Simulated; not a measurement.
**CH₆ClFSi₂: single points with varied inputs**

How do the results and run time of CH₆ClFSi₂ respond when the settings are drawn wide?

Computed with an electronic-structure code, Gaussian basis. Level: the settings change from run to run.

### 1 The molecule

An earlier PBE0-D4 in a triple-zeta def2 set relaxation fixed the geometry.

SMILES `F[SiH2]C[SiH2]Cl`, 11 atoms, charge 0, spin multiplicity 1.

Atoms are counted from 1 here; the program's logs count them from 0.

Bond lengths: F1–Si2 1.602 Å, Si2–C3 1.857 Å, Si2–H6 1.483 Å, Si2–H7 1.483 Å, C3–Si4 1.860 Å, C3–H8 1.096 Å, C3–H9 1.096 Å, Si4–Cl5 2.058 Å, Si4–H10 1.482 Å, Si4–H11 1.482 Å. Angles: F1–Si2–C3 109.1°, F1–Si2–H6 107.5°, F1–Si2–H7 107.5°, C3–Si2–H6 111.2°, C3–Si2–H7 111.1°, H6–Si2–H7 110.3°, Si2–C3–Si4 116.0°, Si2–C3–H8 108.5°, Si2–C3–H9 108.5°, Si4–C3–H8 108.0°, Si4–C3–H9 108.1°, H8–C3–H9 107.4°, C3–Si4–Cl5 109.7°, C3–Si4–H10 111.1°, C3–Si4–H11 111.1°, Cl5–Si4–H10 107.4°, Cl5–Si4–H11 107.4°, H10–Si4–H11 109.9°.

As a file:

| atom | x (Å) | y (Å) | z (Å) |
| --- | --- | --- | --- |
| F1 | -2.7904 | -0.8896 | 0.2646 |
| Si2 | -1.4461 | -0.5356 | -0.5307 |
| C3 | -0.1536 | 0.0213 | 0.6807 |
| Si4 | 1.5002 | 0.4735 | -0.0404 |
| Cl5 | 2.7769 | 1.0587 | 1.4641 |
| H6 | -1.7707 | 0.5399 | -1.4990 |
| H7 | -1.0156 | -1.7610 | -1.2468 |
| H8 | 0.0032 | -0.7784 | 1.4136 |
| H9 | -0.5376 | 0.8927 | 1.2234 |
| H10 | 1.3787 | 1.6083 | -0.9861 |
| H11 | 2.1203 | -0.6869 | -0.7228 |

### 2 PBEsol/def2-TZVP

Options: charge +1, multiplicity 2, density fitting with cc-pVTZ-jkfit, D3(BJ) with three-body dispersion.

The input, in.yaml:

```yaml
crystal:
  periodic: [false, false, false]
  atoms:
    - {symbol: F, position_ang: [-2.790409, -0.889636, 0.264569]}
    - {symbol: Si, position_ang: [-1.446065, -0.535567, -0.530686]}
    - {symbol: C, position_ang: [-0.153592, 0.021346, 0.680737]}
    - {symbol: Si, position_ang: [1.500193, 0.473533, -0.040408]}
    - {symbol: Cl, position_ang: [2.776852, 1.058731, 1.464110]}
    - {symbol: H, position_ang: [-1.770733, 0.539855, -1.499048]}
    - {symbol: H, position_ang: [-1.015554, -1.760982, -1.246767]}
    - {symbol: H, position_ang: [0.003174, -0.778389, 1.413552]}
    - {symbol: H, position_ang: [-0.537587, 0.892653, 1.223357]}
    - {symbol: H, position_ang: [1.378683, 1.608335, -0.986057]}
    - {symbol: H, position_ang: [2.120338, -0.686879, -0.722760]}
basis:
  gaussian: {orbitals: def2-TZVP, fitting: {mean_field: cc-pVTZ-jkfit}}
total_charge: 1
magnetization: {spin_polarized: true, initial_magnetization: 1}
hamiltonian: {xc: {name: PBEsol}, dispersion: d3bjatm}
output: {forces: true}
```

Started as:

```bash
> dft run in.yaml --threads 4 --pin off --events-out ev --progress --plain --max-ram 10444MiB
```

The program printed (excerpt; [...] marks lines left out):

```text
Functional definition: PBEsol
  name "PBEsol"
  cite "Perdew et al., Phys. Rev. Lett. 100, 136406 (2008) doi:10.1103/PhysRevLett.100.136406"
  cite "Perdew, Burke & Ernzerhof, Phys. Rev. Lett. 77, 3865 (1996) doi:10.1103/PhysRevLett.77.3865"
  parent pbesol
[...]
701 factors; integrals over basis functions are off by at most 8.4e-1 eV
[...]
mean field -32046.73299536 eV, -1177.6957155237 hartree, gradient 2.3e-6 eV, S^2 0.751871; 7 other end points of the search recorded, 0 dependent functions left out
[...]
reference -32046.73304229 eV, -1177.6957172482 hartree; 33, 32 occupied and 176, 177 virtual orbitals, 701 factors
Total energy: -32046.85372889 eV, -1177.7001523989 hartree
Atom 0 at    -2.790409    -0.889636     0.264569 Å, force     0.331524     0.252892     0.059374 eV/Å
Atom 1 at    -1.446065    -0.535567    -0.530686 Å, force    -0.372436    -1.329833    -0.206102 eV/Å
Atom 2 at    -0.153592     0.021346     0.680737 Å, force     0.004386     0.739973     0.695933 eV/Å
Atom 3 at     1.500193     0.473533    -0.040408 Å, force     0.434316    -0.803423    -0.414571 eV/Å
Atom 4 at     2.776852     1.058731     1.464110 Å, force    -0.204883     0.044024     0.061938 eV/Å
Atom 5 at    -1.770733     0.539855    -1.499048 Å, force    -0.077216     0.655987    -0.287474 eV/Å
Atom 6 at    -1.015554    -1.760982    -1.246767 Å, force     0.064293    -0.049683    -0.168033 eV/Å
Atom 7 at     0.003174    -0.778389     1.413552 Å, force    -0.066267    -0.326073     0.278723 eV/Å
Atom 8 at    -0.537587     0.892653     1.223357 Å, force    -0.151163     0.293091     0.237465 eV/Å
Atom 9 at     1.378683     1.608335    -0.986057 Å, force    -0.086719     0.579271    -0.189597 eV/Å
Atom 10 at     2.120338    -0.686879    -0.722760 Å, force     0.124165    -0.056227    -0.067659 eV/Å
Dipole moment:     0.260088     0.199240    -0.231356 e Å
```

It took 18 s on 4 threads of Arm Neoverse V2, shared host; peak memory 0.48 GiB.

Largest force 1.396 eV/Å, ⟨S²⟩ 0.752.

### 3 CAM-B3LYP/ANO-RCC-VTZP

Options: D4 dispersion.

in.yaml, as its differences from that of step 2:

```diff
@@ -15,6 +15,4 @@
 basis:
-  gaussian: {orbitals: def2-TZVP, fitting: {mean_field: cc-pVTZ-jkfit}}
-total_charge: 1
-magnetization: {spin_polarized: true, initial_magnetization: 1}
-hamiltonian: {xc: {name: PBEsol}, dispersion: d3bjatm}
+  gaussian: {orbitals: ANO-RCC-VTZP}
+hamiltonian: {xc: {name: CAM-B3LYP}, dispersion: d4}
 output: {forces: true}
```

Same command.

The program printed (excerpt; [...] marks lines left out):

```text
Functional definition: CAM-B3LYP
  name "CAM-B3LYP"
  cite "Yanai, Tew & Handy, Chem. Phys. Lett. 393, 51 (2004) doi:10.1016/j.cplett.2004.06.011"
  cite "Iikura, Tsuneda, Yanai & Hirao, J. Chem. Phys. 115, 3540 (2001) doi:10.1063/1.1383587"
  cite "Becke, Phys. Rev. A 38, 3098 (1988) doi:10.1103/PhysRevA.38.3098"
  cite "Lee, Yang & Parr, Phys. Rev. B 37, 785 (1988) doi:10.1103/PhysRevB.37.785"
  cite "Vosko, Wilk & Nusair, Can. J. Phys. 58, 1200 (1980) doi:10.1139/p80-159"
[...]
  # Exact exchange under (alpha + beta erf(omega r))/r, Becke's under what is left of 1/r.
[...]
1835 factors; their error is unknown
518 factors; integrals over basis functions are off by at most 1.7e-5 eV
[...]
mean field -32210.40053108 eV, -1183.7103865234 hartree, gradient 1.4e-5 eV, S^2 0.000000; 0 other end points of the search recorded, 0 dependent functions left out
[...]
Atom 1 at    -1.446065    -0.535567    -0.530686 Å, force     0.220657     0.046395    -0.242553 eV/Å
Atom 2 at    -0.153592     0.021346     0.680737 Å, force    -0.017134     0.001604     0.070311 eV/Å
Atom 3 at     1.500193     0.473533    -0.040408 Å, force    -0.044499    -0.039987    -0.222757 eV/Å
Atom 4 at     2.776852     1.058731     1.464110 Å, force     0.063577     0.029693     0.078073 eV/Å
Atom 5 at    -1.770733     0.539855    -1.499048 Å, force     0.018840    -0.108131     0.098548 eV/Å
Atom 6 at    -1.015554    -1.760982    -1.246767 Å, force    -0.055004     0.115039     0.074261 eV/Å
Atom 7 at     0.003174    -0.778389     1.413552 Å, force    -0.026010     0.100250    -0.073123 eV/Å
Atom 8 at    -0.537587     0.892653     1.223357 Å, force     0.041621    -0.109118    -0.049251 eV/Å
Atom 9 at     1.378683     1.608335    -0.986057 Å, force     0.014836    -0.112363     0.096999 eV/Å
Atom 10 at     2.120338    -0.686879    -0.722760 Å, force    -0.059004     0.117483     0.070698 eV/Å
Dipole moment:     0.015910    -0.011920    -0.163781 e Å
```

Run time: 14 s. Hardware: 4 threads of Arm Neoverse V2, shared host; peak memory 1.4 GiB.

Largest force 0.331 eV/Å, dipole 0.79 D.

### 4 wB97X-V/cc-pVTZ-DK

Set apart from the defaults: density fitting with cc-pVTZ-jkfit, high accuracy, the search for lower states set to full.

in.yaml, as its differences from that of step 3:

```diff
@@ -15,4 +15,6 @@
 basis:
-  gaussian: {orbitals: ANO-RCC-VTZP}
-hamiltonian: {xc: {name: CAM-B3LYP}, dispersion: d4}
+  gaussian: {orbitals: cc-pVTZ-DK, fitting: {mean_field: cc-pVTZ-jkfit}}
+hamiltonian: {xc: {name: wB97X-V}}
+accuracy: high
+scf: {lower_state_search: full}
 output: {forces: true}
```

The command is unchanged.

The program printed (excerpt; [...] marks lines left out):

```text
Functional definition: wB97X-V
  name "wB97X-V"
  cite "Mardirossian & Head-Gordon, Phys. Chem. Chem. Phys. 16, 9904 (2014) doi:10.1039/C3CP54374A"
  cite "Becke, J. Chem. Phys. 107, 8554 (1997) doi:10.1063/1.475007"
  cite "Vydrov & Van Voorhis, J. Chem. Phys. 133, 244103 (2010) doi:10.1063/1.3521275"
[...]
      + integral(e_c_pw_opposite_spin*poly(b97_u_opposite, cos0, cos1)) + vv10(b, c)
701 factors; integrals over basis functions are off by at most 8.4e-1 eV
701 factors; integrals over basis functions are off by at most 3.2e-7 eV
[...]
mean field -32204.76642939 eV, -1183.5033371054 hartree, gradient 7.3e-8 eV, S^2 0.000000; 0 other end points of the search recorded, 0 dependent functions left out
[...]
reference -32204.76642918 eV, -1183.5033370978 hartree; 33, 33 occupied and 213, 213 virtual orbitals, 701 factors
Total energy: -32204.76642918 eV, -1183.5033370978 hartree
[...]
Atom 1 at    -1.446065    -0.535567    -0.530686 Å, force     0.234280     0.045325    -0.291940 eV/Å
Atom 2 at    -0.153592     0.021346     0.680737 Å, force    -0.006324     0.012905     0.136127 eV/Å
Atom 3 at     1.500193     0.473533    -0.040408 Å, force    -0.000853    -0.021184    -0.182588 eV/Å
Atom 4 at     2.776852     1.058731     1.464110 Å, force     0.103005     0.048326     0.129536 eV/Å
Atom 5 at    -1.770733     0.539855    -1.499048 Å, force     0.003879     0.011991    -0.012520 eV/Å
Atom 6 at    -1.015554    -1.760982    -1.246767 Å, force     0.010494    -0.009952    -0.009959 eV/Å
Atom 7 at     0.003174    -0.778389     1.413552 Å, force    -0.005246     0.002493     0.011606 eV/Å
Atom 8 at    -0.537587     0.892653     1.223357 Å, force    -0.003657    -0.002629     0.012312 eV/Å
Atom 9 at     1.378683     1.608335    -0.986057 Å, force     0.003053     0.007629    -0.005520 eV/Å
Atom 10 at     2.120338    -0.686879    -0.722760 Å, force     0.007611    -0.005158    -0.003995 eV/Å
Dipole moment:    -0.008490    -0.017722    -0.144082 e Å
```

Run time: 28 s. Hardware: 4 threads of Arm Neoverse V2, shared host; peak memory 1 GiB.

Largest force 0.418 eV/Å, dipole 0.70 D.

### 5 PBEsol/aug-pcseg-2

Set apart from the defaults: D3(BJ) dispersion.

in.yaml, as its differences from that of step 4:

```diff
@@ -15,6 +15,3 @@
 basis:
-  gaussian: {orbitals: cc-pVTZ-DK, fitting: {mean_field: cc-pVTZ-jkfit}}
-hamiltonian: {xc: {name: wB97X-V}}
-accuracy: high
-scf: {lower_state_search: full}
-output: {forces: true}
+  gaussian: {orbitals: aug-pcseg-2}
+hamiltonian: {xc: {name: PBEsol}, dispersion: d3bj}
```

The command is unchanged.

The program printed:

```text
Functional definition: PBEsol
  name "PBEsol"
  cite "Perdew et al., Phys. Rev. Lett. 100, 136406 (2008) doi:10.1103/PhysRevLett.100.136406"
  cite "Perdew, Burke & Ernzerhof, Phys. Rev. Lett. 77, 3865 (1996) doi:10.1103/PhysRevLett.77.3865"
  parent pbesol
  exchange = pbesol_x
  correlation = pbesol_c
1756 factors; their error is unknown
mean field evaluation 1: about -32046.3667 eV, gradient 7.2e1 eV
mean field evaluation 2: about -32024.3793 eV, gradient 1.1e2 eV
mean field evaluation 4: about -32057.7165 eV, gradient 7.8e0 eV
mean field evaluation 8: about -32057.8391 eV, gradient 2.2e-1 eV
mean field evaluation 16: about -32057.7984 eV, gradient 3.0e-4 eV
mean field -32057.79843160 eV, -1178.1023628050 hartree, gradient 8.5e-5 eV, S^2 0.000000; 0 other end points of the search recorded, 0 dependent functions left out
reference -32057.79851298 eV, -1178.1023657956 hartree; 33, 33 occupied and 347, 347 virtual orbitals, 1756 factors
Total energy: -32057.91951611 eV, -1178.1068125788 hartree
```

It took 4.8 s on 4 threads of Arm Neoverse V2, shared host; peak memory 0.78 GiB.

### 6 BHLYP/def2-TZVP

Set apart from the defaults: D3(BJ) dispersion, high accuracy, the search for lower states set to light.

in.yaml, as its differences from that of step 5:

```diff
@@ -15,3 +15,6 @@
 basis:
-  gaussian: {orbitals: aug-pcseg-2}
-hamiltonian: {xc: {name: PBEsol}, dispersion: d3bj}
+  gaussian: {orbitals: def2-TZVP}
+hamiltonian: {xc: {name: BHLYP}, dispersion: d3bj}
+accuracy: high
+scf: {lower_state_search: light}
+output: {forces: true}
```

The command is unchanged.

The program printed (excerpt; [...] marks lines left out):

```text
Functional definition: BHLYP
  name "BHLYP"
  cite "Becke, J. Chem. Phys. 98, 1372 (1993) doi:10.1063/1.464304"
  cite "Becke, Phys. Rev. A 38, 3098 (1988) doi:10.1103/PhysRevA.38.3098"
  cite "Lee, Yang & Parr, Phys. Rev. B 37, 785 (1988) doi:10.1103/PhysRevB.37.785"
[...]
3758 factors; integrals over basis functions are off by at most 2.5e-8 eV
[...]
mean field -32134.13158528 eV, -1180.9075544622 hartree, gradient 2.4e-8 eV, S^2 0.000000; 0 other end points of the search recorded, 0 dependent functions left out
[...]
reference -32134.13161878 eV, -1180.9075556933 hartree; 33, 33 occupied and 176, 176 virtual orbitals, 3758 factors
Total energy: -32134.55049576 eV, -1180.9229491386 hartree
Atom 0 at    -2.790409    -0.889636     0.264569 Å, force     0.379142     0.100313    -0.221222 eV/Å
Atom 1 at    -1.446065    -0.535567    -0.530686 Å, force    -0.242788    -0.079425    -0.002365 eV/Å
Atom 2 at    -0.153592     0.021346     0.680737 Å, force    -0.027791     0.007066     0.149207 eV/Å
Atom 3 at     1.500193     0.473533    -0.040408 Å, force     0.011749    -0.019498    -0.202406 eV/Å
Atom 4 at     2.776852     1.058731     1.464110 Å, force    -0.041629    -0.017985    -0.041093 eV/Å
Atom 5 at    -1.770733     0.539855    -1.499048 Å, force     0.056614    -0.207083     0.185305 eV/Å
Atom 6 at    -1.015554    -1.760982    -1.246767 Å, force    -0.088072     0.231990     0.137396 eV/Å
Atom 7 at     0.003174    -0.778389     1.413552 Å, force    -0.046568     0.218457    -0.181431 eV/Å
Atom 8 at    -0.537587     0.892653     1.223357 Å, force     0.100513    -0.236435    -0.129668 eV/Å
Atom 9 at     1.378683     1.608335    -0.986057 Å, force     0.019961    -0.217754     0.178225 eV/Å
Atom 10 at     2.120338    -0.686879    -0.722760 Å, force    -0.121130     0.220353     0.128054 eV/Å
Dipole moment:     0.019274    -0.010383    -0.160033 e Å
```

Wall time 13 s (4 threads of Arm Neoverse V2, shared host); peak memory 1.2 GiB.

Largest force 0.450 eV/Å, dipole 0.78 D.

(Continued in part 2 of 2.)
